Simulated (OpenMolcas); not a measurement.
# Pd²⁺ among point charges: CASSCF levels and susceptibility

How does a field of 6 point charges split the states of Pd²⁺, and what χT follows?

The numbers are computed with OpenMolcas 26.06 (state-averaged CASSCF, spin-orbit coupling by RASSI with atomic mean-field integrals), except any that are marked as measured or tabulated.

1 further run of the same task is left out (it didn't finish).

## Step 1: The system

* Species: Pd²⁺ (palladium, Z = 46, 44 electrons)
* Basis: ANO-RCC-VDZP [6s5p3d1f], 43 functions
* Scalar Hamiltonian: DKH2, point nucleus
* Inactive shells: 1s 2s 2p 3s 3p 3d 4s 4p
* Active space: 8 electrons in 5 orbitals (4d)
* Some configurations of this space: 4d8
* Orbitals: optimised for each spin and parity, averaged over all roots

Outer shells as boxes (Hund's rule):

4d8
```
4d [↑↓][↑↓][↑↓][↑ ][↑ ]
```

The ion sits among 6 point charges of -1.7 e arranged as a tetragonal octahedron (D4h), 2.02 Å from the ion, with the axial distance 1.838 Å. The active orbitals were held to one l.

Each step is its own input file, run in one work folder so that later steps find the files of earlier ones. Labels, J, g values, rates, χT and fits are worked out afterwards by a script from the matrices that RASSI stores. The input lists half of the charges; inversion (Group=XYZ) makes the rest.

## Step 2: GATEWAY and SEWARD: basis and integrals

The input, a.inp:

```
&GATEWAY
Coord
1

Pd 0.0 0.0 0.0
Basis=ANO-RCC-VDZP
Group=XYZ
NoMove
AngMom=0.0 0.0 0.0
AMFI
XField
3 Angstrom 0
2.020000 0.000000 0.000000 -1.700000
0.000000 2.020000 0.000000 -1.700000
0.000000 0.000000 1.838200 -1.700000
&SEWARD
```

Run with:

```console
> OMP_NUM_THREADS=1 MOLCAS_MEM=1689 MOLCAS_PROJECT=a pymolcas a.inp > a.log
```

Log:

```text
Basis set label: PD.ANO-RCC...6S5P3D1F.

      Electronic valence basis set:
      ------------------
      Associated Effective Charge  46.000000 au
      Associated Actual Charge     46.000000 au
      Nuclear Model: Point charge

      Shell  nPrim  nBasis  Cartesian Spherical Contaminant
         s      21       6        X
         p      18       5        X
         d      13       3                 X
         f       6       1                 X
                  Relativistic Douglas-Kroll-Hess integrals:
                    - DKH order of Hamiltonian: 2
                    - DKH order of Properties : 0
                  Atomic mean-field integrals
```

## Step 3: Reference wave functions, triplets of even parity, 10 roots

The input, a.inp:

```
&RASSCF
FileOrb=start.orb
Symmetry=1
Spin=3
nActEl=8 0 0
Inactive=9 9
Ras2=5 0
CIRoot=10 10 1
SDav=10
CIMx=300
Iter=120 100
PrWF=0.3
OrbListing=Nothing
MaxOrb=0
SupSym
1
15 4 5 6 7 8 10 11 12 13 14 17 18 19 20 21
0
>>> COPY $Project.JobIph JOB001
```

start.orb holds the contracted functions of the basis, ordered by shell, or the orbitals of the step before.

Log (excerpt; [...] marks lines left out):

```text
[...]
      Number of active orbitals                  5
[...]
      Spin quantum number                      1.0
[...]
      Active orbitals                            5   0
[...]
      Number of CSFs                            10
      Number of root(s) required                10
[...]
      Convergence after  9 iterations
[...]
      Natural orbitals and occupation numbers for root  1
      sym 1:   2.000000   2.000000   1.000000   2.000000   1.000000
      Natural orbitals and occupation numbers for root  2
      sym 1:   1.000000   2.000000   1.000000   2.000000   2.000000
      Natural orbitals and occupation numbers for root  3
      sym 1:   2.000000   1.202364   1.202364   1.797636   1.797636
::    RASSCF root number  1 Total energy:  -5046.61672298
::    RASSCF root number  2 Total energy:  -5046.57816407
::    RASSCF root number  3 Total energy:  -5046.57554773
[...]
::    RASSCF root number  7 Total energy:  -5046.54075744
::    RASSCF root number  8 Total energy:  -5046.49504799
::    RASSCF root number  9 Total energy:  -5046.49504799
::    RASSCF root number 10 Total energy:  -5046.48450861
```

## Step 4: CASSCF: singlets of even parity, 15 roots

The input, a.inp:

```
&RASSCF
FileOrb=start.orb
Symmetry=1
Spin=1
nActEl=8 0 0
Inactive=9 9
Ras2=5 0
CIRoot=15 15 1
SDav=15
CIMx=300
Iter=120 100
PrWF=0.3
OrbListing=Nothing
MaxOrb=0
SupSym
1
15 4 5 6 7 8 10 11 12 13 14 17 18 19 20 21
0
>>> COPY $Project.JobIph JOB002
```

Run with:

```console
> OMP_NUM_THREADS=1 MOLCAS_MEM=1689 MOLCAS_PROJECT=a pymolcas a.inp > a.log
```

Log (excerpt; [...] marks lines left out):

```text
[...]
      Number of active orbitals                  5
[...]
      Spin quantum number                      0.0
[...]
      Active orbitals                            5   0
[...]
      Number of CSFs                            15
      Number of root(s) required                15
[...]
      Convergence after  7 iterations
[...]
      Natural orbitals and occupation numbers for root  1
      sym 1:   0.330545   1.998620   1.949655   1.998620   1.722559
      Natural orbitals and occupation numbers for root  2
      sym 1:   2.000000   1.032772   1.967228   1.967228   1.032772
      Natural orbitals and occupation numbers for root  3
      sym 1:   1.120066   1.120066   2.000000   1.879934   1.879934
::    RASSCF root number  1 Total energy:  -5046.55896143
::    RASSCF root number  2 Total energy:  -5046.54867629
::    RASSCF root number  3 Total energy:  -5046.51606497
[...]
::    RASSCF root number 12 Total energy:  -5046.45134565
::    RASSCF root number 13 Total energy:  -5046.45134565
::    RASSCF root number 14 Total energy:  -5046.44794788
::    RASSCF root number 15 Total energy:  -5046.34430547
```

## Step 5: State interaction with spin-orbit coupling

The input, a.inp:

```
&RASSI
NrOfJobIphs=2 10 15
1 2 3 4 5 6 7 8 9 10
1 2 3 4 5 6 7 8 9 10 11 12 13 14 15
IphNames
JOB001
JOB002
EJob
SpinOrbit
DIPRint=1.0
SOCoupling=1000.0
Subsets=2
Property=9
'ANGMOM' 1 'ANGMOM' 2 'ANGMOM' 3 'MLTPL  1' 1 'MLTPL  1' 2 'MLTPL  1' 3
'AMFI' 1 'AMFI' 2 'AMFI' 3
SOProperty=3
'ANGMOM' 1 'ANGMOM' 2 'ANGMOM' 3
```

Log:

```text
SPIN-FREE ENERGIES:
  (Shifted by EMIN (a.u.) =      -5046.6167229798)

 SF State       Relative EMIN(au)   Rel lowest level(eV)    D:o, cm**(-1)      L_eff

     1             0.0000000000        0.0000000000              0.0000         3.0
     2             0.0385589145        1.0492415163           8462.7036         3.0
     3             0.0411752477        1.1204355695           9036.9223         2.9
     4             0.0411752477        1.1204355695           9036.9223         2.9
    11             0.0577615466        1.5717717548          12677.1941         2.9
    12             0.0680466914        1.8516448013          14934.5225         2.6
     5             0.0705249524        1.9190817195          15478.4379         2.7
     6             0.0705249524        1.9190817195          15478.4379         2.7
     7             0.0759655390        2.0671276226          16672.5087         3.0
    13             0.1006580148        2.7390441184          22091.8807         3.1
    14             0.1006580148        2.7390441184          22091.8807         3.1
    15             0.1015377635        2.7629833001          22284.9632         2.4
    16             0.1200960236        3.2679792841          26358.0305         3.6
     9             0.1216749920        3.3109452034          26704.5740         1.7
     8             0.1216749920        3.3109452034          26704.5740         1.7
    17             0.1245845651        3.3901187204          27343.1515         3.5
    18             0.1245845651        3.3901187204          27343.1515         3.5
    10             0.1322143717        3.5977363359          29017.7005         1.0
    19             0.1501772273        4.0865305381          32960.0916         3.6
    20             0.1504231348        4.0932220215          33014.0621         4.0
    21             0.1519825783        4.1356566394          33356.3203         3.7
    22             0.1653773303        4.5001464114          36296.1286         3.7
    23             0.1653773303        4.5001464114          36296.1286         3.7
    24             0.1687751046        4.5926045587          37041.8539         3.6
    25             0.2724175137        7.4128581862          59788.7334         0.7
     Dipole printing threshold changed to   1.00000000E+00
Eigenvalues of complex Hamiltonian:
   -----------------------------------
  (Shifted by EMIN (a.u.) =      -5046.6167229798)

 SO State       Relative EMIN(au)   Rel lowest level(eV)    D:o, cm**(-1)     J-value

     1            -0.0026863338        0.0000000000              0.0000         2.7
     2            -0.0026863338        0.0000000000              0.0000         2.7
     3            -0.0026680070        0.0004986964              4.0223         3.0
     4             0.0315947927        0.9328369734           7523.8376         3.3
     5             0.0346262462        1.0153270270           8189.1647         3.2
     6             0.0346262462        1.0153270270           8189.1647         3.2
     7             0.0352702973        1.0328525496           8330.5176         3.1
     8             0.0397674594        1.1552265646           9317.5306         2.5
     9             0.0420020852        1.2160338309           9807.9743         2.6
    10             0.0430569446        1.2447380166          10039.4892         2.2
    11             0.0435679926        1.2586443412          10151.6512         2.4
    12             0.0435679926        1.2586443412          10151.6512         2.4
    13             0.0569169239        1.6218872656          13081.4030         2.4
    14             0.0609657387        1.7320611285          13970.0151         1.7
    15             0.0634442229        1.7995041198          14513.9795         1.8
    16             0.0637363822        1.8074541802          14578.1011         2.7
    17             0.0705345873        1.9924427656          16070.1347         1.9
    18             0.0705345873        1.9924427656          16070.1347         1.9
    19             0.0769841901        2.1679453988          17485.6589         2.7
    20             0.0769841901        2.1679453988          17485.6589         2.7
    21             0.0777290198        2.1882132457          17649.1301         1.4
    22             0.0803729726        2.2601588662          18229.4106         2.6
    23             0.0858027518        2.4079106875          19421.1094         1.6
    24             0.0973893901        2.7231991775          21964.0826         1.6
    25             0.0995219048        2.7812278570          22432.1155         2.7
    26             0.0995219048        2.7812278570          22432.1155         2.7
    27             0.1169760292        3.2561787793          26262.8530         2.9
    28             0.1169760292        3.2561787793          26262.8530         2.9
    29             0.1191184200        3.3144762009          26733.0534         2.7
    30             0.1207747320        3.3595467470          27096.5719         1.4
    31             0.1232964986        3.4281675112          27650.0357         1.7
    32             0.1239122593        3.4449232155          27785.1796         1.4
    33             0.1251068592        3.4774299341          28047.3639         1.6
    34             0.1301630336        3.6150154488          29157.0659         2.0
    35             0.1301630336        3.6150154488          29157.0659         2.0
    36             0.1342756914        3.7269265684          30059.6900         1.4
    37             0.1346486885        3.7370763373          30141.5534         1.7
    38             0.1346486885        3.7370763373          30141.5534         1.7
    39             0.1510562538        4.1835489339          33742.5977         1.6
    40             0.1513465712        4.1914488710          33806.3150         3.0
    41             0.1529543179        4.2351978893          34159.1747         3.2
Weights of the five most important spin-orbit-free states for each spin-orbit state.

 SO State  Total energy (au)           Spin-free states, spin, and weights
 -------------------------------------------------------------------------------------------------------
    1        -0.002686       1 1.0  0.9491    2 1.0  0.0259    3 1.0  0.0157    4 1.0  0.0034   14 0.0  0.0020
    2        -0.002686       1 1.0  0.9491    2 1.0  0.0259    4 1.0  0.0157    3 1.0  0.0034   13 0.0  0.0020
    3        -0.002668       1 1.0  0.9488    3 1.0  0.0231    4 1.0  0.0231   15 0.0  0.0029   21 0.0  0.0006
    4         0.031595       2 1.0  0.5804    4 1.0  0.1882    3 1.0  0.1882   12 0.0  0.0166    6 1.0  0.0106
    5         0.034626       2 1.0  0.5706    3 1.0  0.2141    4 1.0  0.1747    7 1.0  0.0183    5 1.0  0.0123
    6         0.034626       2 1.0  0.5706    4 1.0  0.2141    3 1.0  0.1747    7 1.0  0.0183    6 1.0  0.0123
    7         0.035270       4 1.0  0.3970    3 1.0  0.3970   11 0.0  0.1560    7 1.0  0.0438    6 1.0  0.0018
    8         0.039767       3 1.0  0.4653    4 1.0  0.4653    1 1.0  0.0421   15 0.0  0.0094    6 1.0  0.0068
    9         0.042002       3 1.0  0.4773    4 1.0  0.4773    6 1.0  0.0216    5 1.0  0.0216   20 0.0  0.0011
   10         0.043057       2 1.0  0.3644    4 1.0  0.3029    3 1.0  0.3029   12 0.0  0.0267   19 0.0  0.0008
   11         0.043568       4 1.0  0.5381    2 1.0  0.3720    1 1.0  0.0438    7 1.0  0.0269    6 1.0  0.0052
   12         0.043568       3 1.0  0.5381    2 1.0  0.3720    1 1.0  0.0438    7 1.0  0.0269    5 1.0  0.0052
```

These steps: 5.2 s of run time, 1 thread of Arm Neoverse V1, shared host.

Spin-free states, with their symmetry labels:

```tsv
state	degeneracy	E (cm-1)	free-ion L (%)
3B1	1	0	F (100)
3B2	1	8463	F (100)
3E	2	9037	F (94)
1A1	1	12677	D (58)
1B1	1	14935	D (74)
3E	2	15478	F (82)
3A2	1	16673	F (99)
1E	2	22092	D (51)
1B2	1	22285	D (84)
1A1	1	26358	G (79)
3E	2	26705	P (75)
1E	2	27343	G (68)
3A2	1	29018	P (99)
1B1	1	32960	G (74)
1A2	1	33014	G (100)
1B2	1	33356	G (84)
1E	2	36296	G (83)
1A1	1	37042	G (75)
1A1	1	59789	S (93)
```

With spin-orbit coupling:

```csv
E (cm-1),Degeneracy,Label,2S+1,g
0.0,2,E,3,0.00 0.00 5.18
4.0,1,B2,3,
7524,1,B1,3,
8189,2,E,3,0.00 0.00 1.26
8331,1,A1,3,
9318,1,B2,3,
9808,1,A2,3,
10039,1,B1,3,
10152,2,E,3,0.00 0.00 0.32
13081,1,A1,1,
13970,1,B1,1,
14514,1,A2,3,
14578,1,A1,3,
16070,2,E,3,0.00 0.00 3.68
17486,2,E,3,0.00 0.00 3.34
17649,1,B2,3,
18229,1,A1,3,
19421,1,B1,3,
21964,1,B2,1,
22432,2,E,1,0.00 0.00 1.75
26263,2,E,1,0.00 0.00 1.33
26733,1,A1,1,
27097,1,B1,3,
27650,1,A1,3,
```

Principal g values are given for doublets only; a zero marks a field direction without first-order Zeeman splitting.

Powder χT (cm³ K/mol): 1.33 at 2 K, 1.56 at 5 K, 1.62 at 10 K, 1.64 at 20 K, 1.65 at 50 K, 1.66 at 100 K, 1.67 at 150 K, 1.69 at 200 K, 1.70 at 250 K, 1.71 at 300 K.

Orbitals of the lowest block (energies include the constant potential of the surroundings):

```tsv
shell	space	energy (hartree)	mean occupation	⟨r²⟩ (bohr²)
1s	inactive	-897.2411	2.000	0.00133
2s	inactive	-132.5651	2.000	0.0224
2p	inactive	-118.4983	6.000	0.0177
3s	inactive	-23.7644	2.000	0.163
3p	inactive	-19.0075	6.000	0.165
3d	inactive	-11.4321	10.000	0.152
4s	inactive	-2.0751	2.000	1.03
4p	inactive	-0.6176	6.000	1.23
4d	RAS2		8.000	2.41
```

## Step 6: What came out

```
                                            quantity                            value
                                              method                           CASSCF
                              spin-free ground state  3B1, 1-fold in its orbital part
first state of the same spin within the active space                 3B2 at 8460 cm⁻¹
                                        lowest level   2-fold E, g = 0.00, 0.00, 5.18
                                          next level                         4.0 cm⁻¹
                                         χT at 300 K                   1.71 cm³ K/mol
                           effective moment at 300 K                          3.70 μB
```

The spin-free ground state (3B1) comes to 100 % from free-ion F terms and keeps the highest spin of the shell. χT at 300 K is 1.71, against 1.00 cm³ K/mol for the spin alone, so orbital moment adds to it. The field of point charges can differ much from that of real complexes. Point charges carry no covalency, so the field is a model and not that of real ligands.
